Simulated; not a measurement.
**RbBH₄: a line through an energy map**

How does the energy of RbBH₄ (F-43m, No. 216; 6 atoms in the cell) vary with normal strain along x, at normal strain along y = 15.00 %?

Program: an electronic-structure code. Level of theory: DFT PBE, scalar-relativistic, plane waves, PAW. These are calculated values, not measurements.

7 further runs of the same task are left out: 7 set aside as unsound or not needed.

### 1 Starting point

The structure is cubic, space group F-43m (No. 216). The conventional cell has a = 7.030 Å, b = 7.030 Å, c = 7.030 Å, α = 90.00°, β = 90.00°, γ = 90.00°. Around Rb (site symmetry -43m) lie 12 H at 2.98 Å. B (site symmetry -43m) is surrounded by 4 H at 1.23 Å. H (site symmetry 3m) has 1 B at 1.23 Å as nearest neighbours.

As a file:

```cif
data_structure
_symmetry_space_group_name_H-M 'P 1'
_symmetry_Int_Tables_number 1
_cell_length_a 4.9710
_cell_length_b 4.9710
_cell_length_c 4.9710
_cell_angle_alpha 60.000
_cell_angle_beta 60.000
_cell_angle_gamma 60.000
_cell_volume 86.86
loop_
_atom_site_label
_atom_site_type_symbol
_atom_site_fract_x
_atom_site_fract_y
_atom_site_fract_z
_atom_site_occupancy
Rb1 Rb 0.00000 0.00000 0.00000 1
B1 B 0.50000 0.50000 0.50000 1
H1 H 0.60110 0.60110 0.60110 1
H2 H 0.19671 0.60110 0.60110 1
H3 H 0.60110 0.60110 0.19671 1
H4 H 0.60110 0.19671 0.60110 1
```

It goes back to an entry of the Materials Project, which need not be the stable form.

It is the result of an earlier relaxation at this level (volume 14.48 Å³/atom; gap on the mesh: 6.11 eV).

### 2 What is varied

The energy is mapped over two homogeneous strains; x, y and z are the crystal's own axes (z along the conventional c), which in the input's Cartesian frame point along (1.00, 0.00, 0.00), (0.00, 0.00, -1.00), (0.00, 1.00, 0.00).

First coordinate, normal strain along x: 9 values from −15.00 %. Second coordinate, normal strain along y: 9 values from −15.00 %.

Nothing else is relaxed (fractional coordinates fixed). Energies count from the relaxed crystal. Points are written as (first, second).

### 3 Point (−15.00 %, 15.00 %)

Input file input.yaml:

```yaml
crystal:
  lattice:
    - [0.0, 3.5150315044, 4.0422862301]
    - [2.9877767787, 0.0, 4.0422862301]
    - [2.9877767787, 3.5150315044, 0.0]
  atoms:
    - { symbol: Rb, position: [0.0, 0.0, 0.0] }
    - { symbol: B, position: [0.5, 0.5, 0.5] }
    - { symbol: H, position: [0.6010972878, 0.6010972878, 0.6010972878] }
    - { symbol: H, position: [0.1967081367, 0.6010972878, 0.6010972878] }
    - { symbol: H, position: [0.6010972878, 0.6010972878, 0.1967081367] }
    - { symbol: H, position: [0.6010972878, 0.1967081367, 0.6010972878] }
basis:
  ecutwfc: 520.0
kpoints:
  mp_grid: { grid: [6, 6, 6] }
hamiltonian:
  xc: pbe
scf:
  occupations: { method: gaussian, width: 0.05 }
output:
  forces: true
  stress: true
  eigenvalues: true
```

Started as:

```bash
$ dft run input.yaml --threads 1 --pin off --max-ram 2048MiB --backend cpu --events-out ev --progress --plain --runs-dir out
```

Log, shortened:

```text
Warning: RAYON_NUM_THREADS=1 ignored (pool sized by the plan → 1); use --threads N
[...]
Pseudopotentials: kind: paw
Pseudopotential: Rb, paw, valence charge 9, recommended cutoff 420 eV (normal), Rb.paw
Pseudopotential: B, paw, valence charge 3, recommended cutoff 420 eV (normal), B.paw
Pseudopotential: H, paw, valence charge 1, recommended cutoff 420 eV (normal), H.paw
Functional definition: PBE
[...]
Crystal: 6 atoms, lattice volume = 84.905 Å³
Basis set: ecut = 520 eV, 2285 PW (Γ), exchange–correlation on 80×80×72 points (8 copies of the dense FFT grid, shifted against one another)
Bands: 14, of which v1, the nominal top of the filled ones, is band 8 counted from 1 (7 counted from 0)
Symmetry: 4 space group operations
Space group: F222 (ITA 22), of the structure as read, at distance tolerance 4.4e-5 Å
k-points: 46 of 216 (time reversal used)
[...]
SCF iter   1: F=—  HF=-3488.611405 eV  |F-HF|=—  |Δ(HF+E_count)|=         —  Δρ=1.42e-3  dr2=1.62e-3  ethr=1.77e-3  ⟨swp⟩=6.2  Hψ=4470  notcnv=0
[...]
SCF iter   6: F=-3488.613786 eV  HF=-3488.613786 eV  |F-HF|=3.10e-9  |Δ(HF+E_count)|=   2.76e-7  Δρ=2.04e-6  dr2=2.43e-9  ethr=6.25e-10  ⟨swp⟩=8.3  Hψ=3384  notcnv=0
[...]
SCF converged after 6 iterations
Free energy (F): -3488.613786 eV
[...]
E sigma→0 (E₀):  -3488.613786 eV
Fermi energy:    2.418319 eV
[...]
--- Forces (eV/Å), atoms counted from 1 ---
  atom   1  Rb     0.00000000    -0.00000000     0.00000000
  atom   2  B      0.00000000    -0.00000000     0.00000000
  atom   3  H      0.33641073    -0.02693045    -0.57057256
  atom   4  H      0.33641073     0.02693045     0.57057256
  atom   5  H     -0.33641073     0.02693045    -0.57057256
  atom   6  H     -0.33641073    -0.02693045     0.57057256
[...]
--- Stress (GPa, compression-positive) ---
        9.969958       0.000000      -0.000000
        0.000000       0.290426       0.000000
       -0.000000       0.000000      -4.307853
  P = ⅓ Tr σ = 1.9842 GPa (19.842 kbar)
--- Band table (eV; the first three rows and the last of 46) ---
  k-point 0: bands = ["-24.5343", "-8.6959", "-8.6858", "-8.6002", "-6.7194", "-1.9812", "-1.0076", "0.1433", "4.6933", "6.3186", "6.7314", "7.2874", "7.5776"]
[...]
```

It took 7.8 s on 1 thread of Arm Neoverse V1, shared host; peak memory 0.39 GiB.

That is 87 meV/atom from the zero.

### 4 Point (−11.25 %, 15.00 %)

input.yaml, as its differences from that of step 3:

```diff
@@ -3,4 +3,4 @@
     - [0.0, 3.5150315044, 4.0422862301]
-    - [2.9877767787, 0.0, 4.0422862301]
-    - [2.9877767787, 3.5150315044, 0.0]
+    - [3.1195904602, 0.0, 4.0422862301]
+    - [3.1195904602, 3.5150315044, 0.0]
   atoms:
@@ -24 +24,5 @@
   eigenvalues: true
+  write_density: true
+  write_potential: true
+  elf: true
+  volumetric_format: npy
```

Started as:

```bash
$ dft run input.yaml --threads 1 --pin off --max-ram 2048MiB --backend cpu --events-out ev --progress --plain --runs-dir out
```

Log:

```text
Warning: RAYON_NUM_THREADS=1 ignored (pool sized by the plan → 1); use --threads N
Engine: dft, aarch64-unknown-linux-gnu
[... 5 set-up lines as earlier in the session ...]
  parameter kappa = 0.804
  parameter beta = 0.06672455060314922
  exchange = pbe_x(kappa = kappa, mu = beta*pi^2/3)
  correlation = pbe_c(beta = beta)
Crystal: 6 atoms, lattice volume = 88.651 Å³
Basis set: ecut = 520 eV, 2377 PW (Γ), exchange–correlation on 80×80×72 points (8 copies of the dense FFT grid, shifted against one another)
Bands: 14, of which v1, the nominal top of the filled ones, is band 8 counted from 1 (7 counted from 0)
[... 1 set-up line as earlier in the session ...]
Space group: F222 (ITA 22), of the structure as read, at distance tolerance 4.5e-5 Å
k-points: 46 of 216 (time reversal used)
Non-local potential: Rb, projectors of the file, l = 0: 3, l = 1: 2, l = 2: 2
Non-local potential: B, projectors of the file, l = 0: 2, l = 1: 2, l = 2: 1
Non-local potential: H, projectors of the file, l = 0: 2, l = 1: 1
PAW form: soft (Blöchl's): semilocal exchange-correlation on the pseudo side does not see the compensation charge
PAW one-centre angular grid: Rb, 110 points (default); XC on 64 Gauss nodes
PAW one-centre angular grid: B, 110 points (default); XC on 64 Gauss nodes
PAW one-centre angular grid: H, 110 points (default); XC on 64 Gauss nodes
Initial density: superposition of atomic densities (neutral atoms: chi_scale 0, normalization atom), corrected by the library's trained network
Initial wavefunctions: pseudopotential atomic-orbital guess
Functional: x = pbe(κ = 0.804, μ = 0.2195149727645171), c = pbe(β = 0.06672455060314922)
SCF iter   1: F=—  HF=-3488.788906 eV  |F-HF|=—  |Δ(HF+E_count)|=         —  Δρ=1.09e-3  dr2=1.05e-3  ethr=1.77e-3  ⟨swp⟩=6.1  Hψ=4455  notcnv=0
preconditioner: auto → none  [insulator: Δε(μ)=4.816 eV  Ē_g=13.093 eV  σ=0.050 eV  W_gap=1.00  n_scr=14 (ndim 8)  ℏωp=14.8 eV  f_vac=0.094  D(μ)=0.00/eV (n_scr^D=0)  ε∞_Penn≈2.3]
SCF iter   2: F=—  HF=-3488.790928 eV  |F-HF|=—  |Δ(HF+E_count)|=   2.02e-3  Δρ=5.42e-4  dr2=2.35e-4  ethr=6.56e-6  ⟨swp⟩=2.2  Hψ=1537  notcnv=0  defer=47
SCF iter   3: F=—  HF=-3488.791618 eV  |F-HF|=—  |Δ(HF+E_count)|=   6.90e-4  Δρ=1.72e-4  dr2=4.32e-5  ethr=1.47e-6  ⟨swp⟩=2.0  Hψ=1030  notcnv=0  defer=47
SCF iter   4: F=—  HF=-3488.791628 eV  |F-HF|=—  |Δ(HF+E_count)|=   1.04e-5  Δρ=4.18e-5  dr2=1.29e-6  ethr=2.70e-7  ⟨swp⟩=2.0  Hψ=760  notcnv=0  defer=47
SCF iter   5: F=—  HF=-3488.791631 eV  |F-HF|=—  |Δ(HF+E_count)|=   2.33e-6  Δρ=1.38e-5  dr2=1.08e-7  ethr=8.04e-9  ⟨swp⟩=2.2  Hψ=856  notcnv=0  defer=47
SCF iter   6: F=-3488.791631 eV  HF=-3488.791631 eV  |F-HF|=9.10e-10  |Δ(HF+E_count)|=   1.93e-7  Δρ=1.81e-6  dr2=2.42e-9  ethr=6.25e-10  ⟨swp⟩=14.0  Hψ=5334  notcnv=0
SCF 1 converged in 6 iterations: F = -3488.791631 eV  dr2 = 2.42e-9
SCF converged after 6 iterations
Free energy (F): -3488.791631 eV
Harris-Foulkes:  -3488.791631 eV  (|F-HF|=9.10e-10)
Internal energy: -3488.791631 eV  (E = F + TS)
E sigma→0 (E₀):  -3488.791631 eV
Fermi energy:    2.070767 eV
--- Per-component energies (eV) ---
  E_band       = -126.233331
  E_kinetic    = 297.430639
  E_local      = -753.924977  (includes V_loc(G=0)·N_el)
  E_nonlocal   = 190.888403
  E_hartree    = 202.102401
  E_xc         = -199.560532
  E_vxc        = -222.435495  (∫ρ·V_xc dr)
  E_paw        = -2698.819725  (= ΣΔE_a)
  E_vpaw       = -42.396185  (= ΣTr[D̂ρ^β])
  E_aug_tail   = -0.001351  (compensation charges beyond the density's cutoff)
  E_ewald      = -526.906489
  E_smearing   = -0.000000  (= −TS)
  E_closure    = 0.000000  (closes the sum)
  Σ components = -3488.791631   (vs F -3488.791631, Δ=0.00e0)
--- Forces (eV/Å), atoms counted from 1 ---
  atom   1  Rb     0.00000000    -0.00000000     0.00000000
  atom   2  B      0.00000000    -0.00000000     0.00000000
  atom   3  H      0.17081756    -0.13389782    -0.67332887
  atom   4  H      0.17081756     0.13389782     0.67332887
  atom   5  H     -0.17081756     0.13389782    -0.67332887
  atom   6  H     -0.17081756    -0.13389782     0.67332887
  max |Σ_I F_I| component: 1.67e-16 eV/Å
--- Stress (GPa, compression-positive) ---
        5.475186       0.000000      -0.000000
        0.000000      -0.481510       0.000000
       -0.000000       0.000000      -4.870073
  P = ⅓ Tr σ = 0.0412 GPa (0.412 kbar)
--- Band table (eV; the first three rows and the last of 46) ---
  k-point 0: bands = ["-24.8850", "-9.0299", "-8.9809", "-8.9481", "-6.8071", "-2.0667", "-1.1266", "-0.3409", "4.4824", "6.0755", "6.4765", "6.8602", "7.4280", "8.9990"]
  k-point 1: bands = ["-24.8833", "-9.0830", "-9.0281", "-8.9550", "-6.6136", "-2.1350", "-1.2688", "-0.5494", "4.8609", "6.2445", "6.5410", "6.8910", "7.7922", "9.4080"]
  k-point 2: bands = ["-24.8800", "-9.2533", "-9.0435", "-8.9510", "-6.2345", "-2.3043", "-1.5745", "-0.8712", "5.5501", "6.3184", "7.4168", "7.5779", "8.6084", "9.3540"]
  k-point 45: bands = ["-24.8809", "-9.1551", "-9.0169", "-8.9653", "-6.5607", "-2.6014", "-1.1481", "-0.4508", "5.1652", "6.9515", "7.3992", "8.9568", "9.1715", "9.6174"]
```

Run time: 11 s. Hardware: 1 thread of Arm Neoverse V1, shared host; peak memory 0.39 GiB.

The maps below are laid out on this run's own conventional cell (a, b, c = 6.239, 7.030, 8.085 Å).

Density in a lattice plane of the grid's cell (edges 6.24 and 8.08 Å, at 0.000 of the third edge), which holds Rb and B.

Ten even steps from ' ' (0.01 e/Å³) to '@' (2.06 e/Å³):
```
@@@@**..    ..::------::..    ..**@@
**==::        ..::::::..        ::==
..                                  
                                    
                                    
                                    
                  ..                
::::..        ::==**==::        ..::
----::..    ..**@@@@@@**..    ..::--
..::::..    ::##@@==@@##::    ..::::
----::..    ..**@@@@@@**..    ..::--
::::..        ::==**==::        ..::
                  ..                
                                    
                                    
                                    
..                                  
**==::        ..::::::..        ::==
@@@@**..    ..::------::..    ..**@@
==@@##::    ..::::..::::..    ::##@@
```
Columns run along the first of these edges and rows up along the second, over one cell in 18 and 20 even steps from the bottom left corner. Atoms in the plane (fractional): Rb at (0.00, 0.00), Rb at (0.50, 0.50), B at (0.00, 0.50), B at (0.50, 0.00).

ELF in the same plane.

Values, 12 rows by 10 columns:
```
0.84 0.86 0.15 0.56 0.85 0.50 0.85 0.56 0.15 0.86
0.48 0.23 0.02 0.58 0.73 0.35 0.73 0.58 0.02 0.23
0.03 0.04 0.02 0.02 0.04 0.03 0.04 0.02 0.02 0.04
0.35 0.72 0.58 0.02 0.23 0.48 0.23 0.02 0.58 0.72
0.50 0.85 0.56 0.15 0.86 0.84 0.86 0.15 0.56 0.85
0.01 0.47 0.31 0.34 0.83 0.01 0.83 0.34 0.32 0.47
0.50 0.85 0.56 0.15 0.86 0.84 0.86 0.15 0.56 0.85
0.35 0.73 0.58 0.02 0.23 0.48 0.23 0.02 0.58 0.73
0.03 0.04 0.02 0.02 0.04 0.03 0.04 0.02 0.02 0.04
0.48 0.23 0.02 0.58 0.72 0.35 0.72 0.58 0.02 0.23
0.84 0.86 0.15 0.56 0.85 0.50 0.85 0.56 0.15 0.86
0.01 0.83 0.34 0.32 0.47 0.01 0.47 0.31 0.34 0.83
```
Columns run along the first of these edges and rows up along the second, over one cell in 10 and 12 even steps from the bottom left corner. Atoms in the plane (fractional): Rb at (0.00, 0.00), Rb at (0.50, 0.50), B at (0.00, 0.50), B at (0.50, 0.00).

Both are smooth fields of the valence electrons: close to the nuclei they are not physical.

The highest ELF values outside the cores: 1.00 at H.

Energy on the map's scale: 58 meV/atom.

### 5 Point (−7.50 %, 15.00 %)

input.yaml, as its differences from that of step 4:

```diff
@@ -3,4 +3,4 @@
     - [0.0, 3.5150315044, 4.0422862301]
-    - [3.1195904602, 0.0, 4.0422862301]
-    - [3.1195904602, 3.5150315044, 0.0]
+    - [3.2514041416, 0.0, 4.0422862301]
+    - [3.2514041416, 3.5150315044, 0.0]
   atoms:
@@ -24,5 +24 @@
   eigenvalues: true
-  write_density: true
-  write_potential: true
-  elf: true
-  volumetric_format: npy
```

Started as:

```bash
$ dft run input.yaml --threads 1 --pin off --max-ram 2048MiB --backend cpu --events-out ev --progress --plain --runs-dir out
```

Log, shortened:

```text
[...]
SCF converged after 6 iterations
Free energy (F): -3488.878996 eV
[...]
E sigma→0 (E₀):  -3488.878996 eV
Fermi energy:    1.753655 eV
[...]
--- Forces (eV/Å), atoms counted from 1 ---
  atom   1  Rb     0.00000000     0.00000000     0.00000000
  atom   2  B      0.00000000     0.00000000     0.00000000
  atom   3  H     -0.01049712    -0.22965848    -0.76568577
  atom   4  H     -0.01049712     0.22965848     0.76568577
  atom   5  H      0.01049712     0.22965848    -0.76568577
  atom   6  H      0.01049712    -0.22965848     0.76568577
[...]
--- Stress (GPa, compression-positive) ---
        2.164219       0.000000       0.000000
        0.000000      -1.140351       0.000000
        0.000000       0.000000      -5.331365
  P = ⅓ Tr σ = -1.4358 GPa (-14.358 kbar)
--- Band table (eV; the first three rows and the last of 46) ---
  k-point 0: bands = ["-25.2071", "-9.3375", "-9.2720", "-9.2656", "-6.8823", "-2.1373", "-1.2332", "-0.7515", "4.2588", "5.8582", "6.2463", "6.4825", "7.2695"]
[...]
```

Run time: 8.5 s. Hardware: 1 thread of Arm Neoverse V1, shared host; peak memory 0.4 GiB.

Energy on the map's scale: 43 meV/atom.

### 6 Point (−3.75 %, 15.00 %)

input.yaml, as its differences from that of step 5:

```diff
@@ -3,4 +3,4 @@
     - [0.0, 3.5150315044, 4.0422862301]
-    - [3.2514041416, 0.0, 4.0422862301]
-    - [3.2514041416, 3.5150315044, 0.0]
+    - [3.383217823, 0.0, 4.0422862301]
+    - [3.383217823, 3.5150315044, 0.0]
   atoms:
```

Started as:

```bash
$ dft run input.yaml --threads 1 --pin off --max-ram 2048MiB --backend cpu --events-out ev --progress --plain --runs-dir out
```

Log, shortened:

```text
Warning: RAYON_NUM_THREADS=1 ignored (pool sized by the plan → 1); use --threads N
[...]
[... 5 set-up lines as earlier in the session ...]
[...]
Crystal: 6 atoms, lattice volume = 96.143 Å³
Basis set: ecut = 520 eV, 2559 PW (Γ), exchange–correlation on 80×80×80 points (8 copies of the dense FFT grid, shifted against one another)
Bands: 14, of which v1, the nominal top of the filled ones, is band 8 counted from 1 (7 counted from 0)
[... 1 set-up line as earlier in the session ...]
Space group: F222 (ITA 22), of the structure as read, at distance tolerance 4.6e-5 Å
k-points: 46 of 216 (time reversal used)
[...]
SCF converged after 6 iterations
Free energy (F): -3488.899374 eV
[...]
E sigma→0 (E₀):  -3488.899374 eV
Fermi energy:    1.459905 eV
[...]
--- Forces (eV/Å), atoms counted from 1 ---
  atom   1  Rb     0.00000000     0.00000000     0.00000000
  atom   2  B      0.00000000     0.00000000     0.00000000
  atom   3  H     -0.20078580    -0.31636998    -0.84938942
  atom   4  H     -0.20078580     0.31636998     0.84938942
  atom   5  H      0.20078580     0.31636998    -0.84938942
  atom   6  H      0.20078580    -0.31636998     0.84938942
[...]
--- Stress (GPa, compression-positive) ---
       -0.303733       0.000000       0.000000
        0.000000      -1.702517       0.000000
        0.000000       0.000000      -5.709296
  P = ⅓ Tr σ = -2.5718 GPa (-25.718 kbar)
--- Band table (eV; the first three rows and the last of 46) ---
  k-point 0: bands = ["-25.5013", "-9.6190", "-9.5542", "-9.5518", "-6.9478", "-2.1964", "-1.3295", "-1.1058", "4.0256", "5.6627", "6.0371", "6.1465", "7.0906"]
[...]
```

Wall time 7.8 s (1 thread of Arm Neoverse V1, shared host); peak memory 0.36 GiB.

That is 40 meV/atom from the zero.

### 7 The run at (0.00 %, 15.00 %)

input.yaml, as its differences from that of step 6:

```diff
@@ -3,4 +3,4 @@
     - [0.0, 3.5150315044, 4.0422862301]
-    - [3.383217823, 0.0, 4.0422862301]
-    - [3.383217823, 3.5150315044, 0.0]
+    - [3.5150315044, 0.0, 4.0422862301]
+    - [3.5150315044, 3.5150315044, 0.0]
   atoms:
```

Started as:

```bash
$ dft run input.yaml --threads 1 --pin off --max-ram 2048MiB --backend cpu --events-out ev --progress --plain --runs-dir out
```

Log, shortened:

```text
Warning: RAYON_NUM_THREADS=1 ignored (pool sized by the plan → 1); use --threads N
[...]
[... 5 set-up lines as earlier in the session ...]
[...]
Crystal: 6 atoms, lattice volume = 99.889 Å³
Basis set: ecut = 520 eV, 2687 PW (Γ), exchange–correlation on 80×80×80 points (8 copies of the dense FFT grid, shifted against one another)
Bands: 14, of which v1, the nominal top of the filled ones, is band 8 counted from 1 (7 counted from 0)
Symmetry: 8 space group operations
Space group: I-4m2 (ITA 119), of the structure as read, at distance tolerance 4.6e-5 Å
k-points: 30 of 216 (time reversal used)
[...]
SCF converged after 6 iterations
Free energy (F): -3488.869396 eV
[...]
E sigma→0 (E₀):  -3488.869396 eV
Fermi energy:    1.185159 eV
[...]
--- Forces (eV/Å), atoms counted from 1 ---
  atom   1  Rb     0.00000000     0.00000000     0.00000000
  atom   2  B      0.00000000     0.00000000     0.00000000
  atom   3  H     -0.39515942    -0.39515942    -0.92524812
  atom   4  H     -0.39515942     0.39515942     0.92524812
  atom   5  H      0.39515942     0.39515942    -0.92524812
  atom   6  H      0.39515942    -0.39515942     0.92524812
[...]
--- Stress (GPa, compression-positive) ---
       -2.178935      -0.000000      -0.000000
       -0.000000      -2.178935       0.000000
        0.000000       0.000000      -6.014471
  P = ⅓ Tr σ = -3.4574 GPa (-34.574 kbar)
--- Band table (eV; the first three rows and the last of 30) ---
  k-point 0: bands = ["-25.7689", "-9.8757", "-9.8159", "-9.8159", "-7.0059", "-2.2466", "-1.4170", "-1.4170", "3.7870", "5.4856", "5.8460", "5.8460", "6.8756"]
[...]
```

Wall time 5.7 s (1 thread of Arm Neoverse V1, shared host); peak memory 0.34 GiB.

On the map this point reads 45 meV/atom.

### 8 Grid point (3.75 %, 15.00 %)

input.yaml, as its differences from that of step 7:

```diff
@@ -3,4 +3,4 @@
     - [0.0, 3.5150315044, 4.0422862301]
-    - [3.5150315044, 0.0, 4.0422862301]
-    - [3.5150315044, 3.5150315044, 0.0]
+    - [3.6468451858, 0.0, 4.0422862301]
+    - [3.6468451858, 3.5150315044, 0.0]
   atoms:
```

Started as:

```bash
$ dft run input.yaml --threads 1 --pin off --max-ram 2048MiB --backend cpu --events-out ev --progress --plain --runs-dir out
```

Log, shortened:

```text
[...]
SCF converged after 6 iterations
Free energy (F): -3488.800695 eV
[...]
E sigma→0 (E₀):  -3488.800695 eV
Fermi energy:    1.025404 eV
[...]
--- Forces (eV/Å), atoms counted from 1 ---
  atom   1  Rb     0.00000000    -0.00000000     0.00000000
  atom   2  B      0.00000000    -0.00000000     0.00000000
  atom   3  H     -0.59000373    -0.46657658    -0.99355482
  atom   4  H     -0.59000373     0.46657658     0.99355482
  atom   5  H      0.59000373     0.46657658    -0.99355482
  atom   6  H      0.59000373    -0.46657658     0.99355482
[...]
--- Stress (GPa, compression-positive) ---
       -3.641199       0.000000       0.000000
        0.000000      -2.577883      -0.000000
        0.000000      -0.000000      -6.254120
  P = ⅓ Tr σ = -4.1577 GPa (-41.577 kbar)
--- Band table (eV; the first three rows and the last of 46) ---
  k-point 0: bands = ["-26.0121", "-10.1095", "-10.0622", "-10.0531", "-7.0581", "-2.2898", "-1.6950", "-1.4970", "3.5479", "5.3240", "5.5757", "5.6699", "6.6267"]
[...]
```

Run time: 7.2 s. Hardware: 1 thread of Arm Neoverse V1, shared host; peak memory 0.38 GiB.

Energy on the map's scale: 56 meV/atom.

[end of part 1 of 2]
